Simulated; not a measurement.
# Si2Mo: energy landscapes, part 2 of 2

This session takes Si2Mo and sets out to get the zone-centre phonons and freeze in mode 4 at growing amplitude.

DFT PBEsol, scalar-relativistic, plane waves, PAW. The steps go on from the part before.

## 9. At x = 0.175 Å

input.yaml

```yaml
crystal:
  lattice:
    - [-1.5950350805, 1.5950350805, 3.910692]
    - [1.5950350805, -1.5950350805, 3.910692]
    - [1.5950350805, 1.5950350805, -3.910692]
  atoms:
    - { symbol: Si, position: [0.3738499367, 0.3738499367, 0.0775805424] }
    - { symbol: Si, position: [0.7037306057, 0.7037306057, 0.0775805424] }
    - { symbol: Mo, position: [-0.0227081765, -0.0227081765, -0.045416353] }
basis:
  ecutwfc: 420
kpoints:
  mp_grid: { grid: [20, 20, 20] }
hamiltonian:
  xc: pbesol
scf:
  occupations: { method: gaussian, width: 0.15 }
output:
  forces: true
  stress: true
  eigenvalues: true
  write_density: true
  write_potential: true
  elf: true
  volumetric_format: npy
```

Command:

```
$ dft run input.yaml --threads 2 --pin off --max-ram 5120MiB --backend cpu --events-out ev --progress --plain --runs-dir out
```

The log of the run, cut to the lines that bear on the results:

```text
Warning: RAYON_NUM_THREADS=2 ignored (pool sized by the plan → 2); use --threads N
[...]
Pseudopotentials: kind: paw
Pseudopotential: Si, paw, valence charge 4, recommended cutoff 420 eV (normal), Si.paw
Pseudopotential: Mo, paw, valence charge 14, recommended cutoff 420 eV (normal), Mo.paw
Functional definition: PBEsol
[...]
Crystal: 3 atoms, lattice volume = 39.797 Å³
Basis set: ecut = 420 eV, 769 PW (Γ), exchange–correlation on 64×64×64 points (8 copies of the dense FFT grid, shifted against one another)
Bands: 15, of which v1, the nominal top of the filled ones, is band 11 counted from 1 (10 counted from 0)
Symmetry: 4 space group operations
Space group: Fmm2 (ITA 42), of the structure as read, at distance tolerance 3.4e-5 Å
k-points: 1166 of 8000 (time reversal used)
[...]
SCF iter   1: F=—  HF=-6141.842734 eV  |F-HF|=—  |Δ(HF+E_count)|=         —  Δρ=4.50e-3  dr2=3.91e-3  ethr=1.77e-3  ⟨swp⟩=5.0  Hψ=98386  notcnv=0
[...]
SCF iter   6: F=-6141.842087 eV  HF=-6141.842087 eV  |F-HF|=1.34e-9  |Δ(HF+E_count)|=   1.92e-8  Δρ=3.24e-6  dr2=3.42e-9  ethr=4.55e-10  ⟨swp⟩=7.2  Hψ=94093  notcnv=0
[...]
SCF converged after 6 iterations
Free energy (F): -6141.842087 eV
[...]
E sigma→0 (E₀):  -6141.840689 eV
Entropy (-TS):   -0.002796 eV (-0.932 meV/atom)
Fermi energy:    16.050792 eV
[...]
--- Forces (eV/Å), atoms counted from 1 ---
  atom   1  Si    -1.18241965    -1.18241965    -0.48592863
  atom   2  Si    -1.18241965    -1.18241965     0.48592863
  atom   3  Mo     2.36484644     2.36484644     0.00000000
[...]
--- Stress (GPa, compression-positive) ---
        6.257853       7.161298       0.000000
        7.161298       6.257853       0.000000
        0.000000       0.000000       4.623167
  P = ⅓ Tr σ = 5.7130 GPa (57.130 kbar)
--- Band table (eV; the first three rows and the last of 1166) ---
  k-point 0: bands = ["-44.4714", "-18.7015", "-18.6097", "-18.5610", "2.5877", "9.6405", "12.5176", "12.7442", "13.5083", "13.5619", "16.2647", "18.5615", "18.9095", "19.8442", "20.0330"]
[...]
```

Wall time 42 s (2 threads of Arm Neoverse V2, shared host); peak memory 0.98 GiB.

Axes a, b and c in the maps are those of this run's conventional cell (a, b, c = 4.511, 7.821, 4.511 Å).

Density in a lattice plane of the grid's cell (edges 7.82 and 4.51 Å, at 0.000 of the third edge), which holds Si and Mo.

Ten even steps from ' ' (0.08 e/Å³) to '@' (6.47 e/Å³):
```
%%**::                                      ::**
::..                                          ..
                        ..                      
                    ..--++--..                  
                    --%%@@%%--                  
                    ==@@@@@@==                  
                    ::**%%**::                  
                      ..::..                    
..                                              
++--..                                      ..--
@@%%--                                      --%%
@@@@==                                      ==@@
```
Columns run along the first of these edges and rows up along the second, over one cell in 24 and 12 even steps from the bottom left corner. Atoms in the plane (fractional): Si at (0.34, 0.96), Si at (0.84, 0.46), Si at (0.16, 0.46), Si at (0.66, 0.96), Mo at (0.00, 0.02), Mo at (0.50, 0.52).

ELF in the same plane.

Ten even steps from '0' (0.19) to '9' (0.75):
```
996049812156565122794069
541147855786368755874114
012456789853235898765421
346777886247874268877764
456325983079697038952365
452022893087178039822025
565122794069996049812156
368755874114541147855786
235898765421012456789853
874268877764346777886247
697038952365456325983079
178039822025452022893087
```
Columns run along the first of these edges and rows up along the second, over one cell in 24 and 12 even steps from the bottom left corner. Atoms in the plane (fractional): Si at (0.34, 0.96), Si at (0.84, 0.46), Si at (0.16, 0.46), Si at (0.66, 0.96), Mo at (0.00, 0.02), Mo at (0.50, 0.52).

Both are smooth fields of the valence electrons: close to the nuclei they are not physical.

The highest ELF values outside the cores: 0.78 on the Si–Mo line, 0.9 Å from Si.

## 10. x = 0.125 Å

input.yaml

```yaml
crystal:
  lattice:
    - [-1.5950350805, 1.5950350805, 3.910692]
    - [1.5950350805, -1.5950350805, 3.910692]
    - [1.5950350805, 1.5950350805, -3.910692]
  atoms:
    - { symbol: Si, position: [0.3627670021, 0.3627670021, 0.0554146731] }
    - { symbol: Si, position: [0.6926476711, 0.6926476711, 0.0554146731] }
    - { symbol: Mo, position: [-0.0162201261, -0.0162201261, -0.0324402521] }
basis:
  ecutwfc: 420
kpoints:
  mp_grid: { grid: [20, 20, 20] }
hamiltonian:
  xc: pbesol
scf:
  occupations: { method: gaussian, width: 0.15 }
output:
  forces: true
  stress: true
  eigenvalues: true
```

Command:

```
$ dft run input.yaml --threads 2 --pin off --max-ram 5120MiB --backend cpu --events-out ev --progress --plain --runs-dir out
```

The log of the run, cut to the lines that bear on the results:

```text
[...]
SCF converged after 6 iterations
Free energy (F): -6142.060327 eV
[...]
E sigma→0 (E₀):  -6142.058942 eV
Entropy (-TS):   -0.002770 eV (-0.923 meV/atom)
Fermi energy:    16.060572 eV
[...]
--- Forces (eV/Å), atoms counted from 1 ---
  atom   1  Si    -0.77726783    -0.77726783    -0.23725946
  atom   2  Si    -0.77726783    -0.77726783     0.23725946
  atom   3  Mo     1.55454069     1.55454069     0.00000000
[...]
--- Stress (GPa, compression-positive) ---
        3.226580       3.713739       0.000000
        3.713739       3.226580       0.000000
        0.000000       0.000000       2.207062
  P = ⅓ Tr σ = 2.8867 GPa (28.867 kbar)
--- Band table (eV; the first three rows and the last of 1166) ---
  k-point 0: bands = ["-44.4980", "-18.7072", "-18.6173", "-18.5939", "2.5870", "9.6303", "12.5969", "12.8393", "13.4788", "13.5052", "16.3517", "18.8506", "19.0851", "19.7728", "19.8447"]
[...]
```

It took 25 s on 2 threads of Arm Neoverse V2, shared host; peak memory 0.98 GiB.

## 11. Point x = 0.075 Å

input.yaml

```yaml
crystal:
  lattice:
    - [-1.5950350805, 1.5950350805, 3.910692]
    - [1.5950350805, -1.5950350805, 3.910692]
    - [1.5950350805, 1.5950350805, -3.910692]
  atoms:
    - { symbol: Si, position: [0.3516840674, 0.3516840674, 0.0332488039] }
    - { symbol: Si, position: [0.6815647364, 0.6815647364, 0.0332488039] }
    - { symbol: Mo, position: [-0.0097320756, -0.0097320756, -0.0194641513] }
basis:
  ecutwfc: 420
kpoints:
  mp_grid: { grid: [20, 20, 20] }
hamiltonian:
  xc: pbesol
scf:
  occupations: { method: gaussian, width: 0.15 }
output:
  forces: true
  stress: true
  eigenvalues: true
```

Command:

```
$ dft run input.yaml --threads 2 --pin off --max-ram 5120MiB --backend cpu --events-out ev --progress --plain --runs-dir out
```

The log of the run, cut to the lines that bear on the results:

```text
[...]
SCF converged after 6 iterations
Free energy (F): -6142.195603 eV
[...]
E sigma→0 (E₀):  -6142.194265 eV
Entropy (-TS):   -0.002675 eV (-0.892 meV/atom)
Fermi energy:    16.069993 eV
[...]
--- Forces (eV/Å), atoms counted from 1 ---
  atom   1  Si    -0.43851228    -0.43851228    -0.08094151
  atom   2  Si    -0.43851228    -0.43851228     0.08094151
  atom   3  Mo     0.87702767     0.87702767     0.00000000
[...]
--- Stress (GPa, compression-positive) ---
        1.176310       1.350971       0.000000
        1.350971       1.176310       0.000000
        0.000000       0.000000       0.736534
  P = ⅓ Tr σ = 1.0297 GPa (10.297 kbar)
--- Band table (eV; the first three rows and the last of 1166) ---
  k-point 0: bands = ["-44.5160", "-18.7118", "-18.6233", "-18.6152", "2.5866", "9.6233", "12.6526", "12.9068", "13.4576", "13.4668", "16.4221", "19.0762", "19.2248", "19.6971", "19.7148"]
[...]
```

Wall time 27 s (2 threads of Arm Neoverse V2, shared host); peak memory 0.97 GiB.

## 12. Point x = 0.025 Å

input.yaml

```yaml
crystal:
  lattice:
    - [-1.5950350805, 1.5950350805, 3.910692]
    - [1.5950350805, -1.5950350805, 3.910692]
    - [1.5950350805, 1.5950350805, -3.910692]
  atoms:
    - { symbol: Si, position: [0.3406011328, 0.3406011328, 0.0110829346] }
    - { symbol: Si, position: [0.6704818018, 0.6704818018, 0.0110829346] }
    - { symbol: Mo, position: [-0.0032440252, -0.0032440252, -0.0064880504] }
basis:
  ecutwfc: 420
kpoints:
  mp_grid: { grid: [20, 20, 20] }
hamiltonian:
  xc: pbesol
scf:
  occupations: { method: gaussian, width: 0.15 }
output:
  forces: true
  stress: true
  eigenvalues: true
```

Command:

```
$ dft run input.yaml --threads 2 --pin off --max-ram 5120MiB --backend cpu --events-out ev --progress --plain --runs-dir out
```

The log of the run, cut to the lines that bear on the results:

```text
[...]
SCF converged after 6 iterations
Free energy (F): -6142.260088 eV
[...]
E sigma→0 (E₀):  -6142.258769 eV
Entropy (-TS):   -0.002637 eV (-0.879 meV/atom)
Fermi energy:    16.075192 eV
[...]
--- Forces (eV/Å), atoms counted from 1 ---
  atom   1  Si    -0.14142482    -0.14142482    -0.00546308
  atom   2  Si    -0.14142482    -0.14142482     0.00546308
  atom   3  Mo     0.28285079     0.28285079     0.00000000
[...]
--- Stress (GPa, compression-positive) ---
        0.142687       0.150848       0.000000
        0.150848       0.142687       0.000000
        0.000000       0.000000       0.041726
  P = ⅓ Tr σ = 0.1090 GPa (1.090 kbar)
--- Band table (eV; the first three rows and the last of 1166) ---
  k-point 0: bands = ["-44.5250", "-18.7144", "-18.6266", "-18.6257", "2.5864", "9.6197", "12.6814", "12.9419", "13.4464", "13.4474", "16.4619", "19.2044", "19.3046", "19.6470", "19.6484"]
[...]
```

It took 27 s on 2 threads of Arm Neoverse V2, shared host; peak memory 0.98 GiB.

## 13. The scan collected

Collected from the runs (energy zero: the undisturbed cell):

```tsv
x (Å)	ΔE (meV/cell)	force along the mode (eV/Å)	pressure (GPa)
-0.200	571.4	6.354	7.5
-0.100	130.6	2.695	1.8
0.000	0.0	0.000	0.0
0.025	7.9	-0.634	0.1
0.050	31.8	-1.284	0.5
0.075	72.4	-1.966	1.0
0.125	207.7	-3.486	2.9
0.150	305.4	-4.350	4.2
0.175	425.9	-5.302	5.7
```

Not run, since symmetry makes them alike: 0.200 repeats -0.200, -0.150 repeats 0.150, 0.100 repeats -0.100, -0.050 repeats 0.050. Energy, pressure and gap are the same there.

## 14. Results

The summary covers parts 1 to 2.

```
                                                               quantity                 value
                                                                  modes  9 from 0 to 437 cm⁻¹
                   harmonic wavenumber of the mode (freezing in a mode)              278 cm⁻¹
the same from the force at an amplitude of 0.025 Å (freezing in a mode)              278 cm⁻¹
```

**Reading.** Normal modes: no mode of this cell is imaginary beyond 10 cm⁻¹; other wave vectors were not probed. Freezing in a mode: the force at the smallest amplitude gives 278 cm⁻¹ against 278 cm⁻¹ from the phonon run, so the curve is close to a parabola there. No sampled point lies below the undisturbed cell.
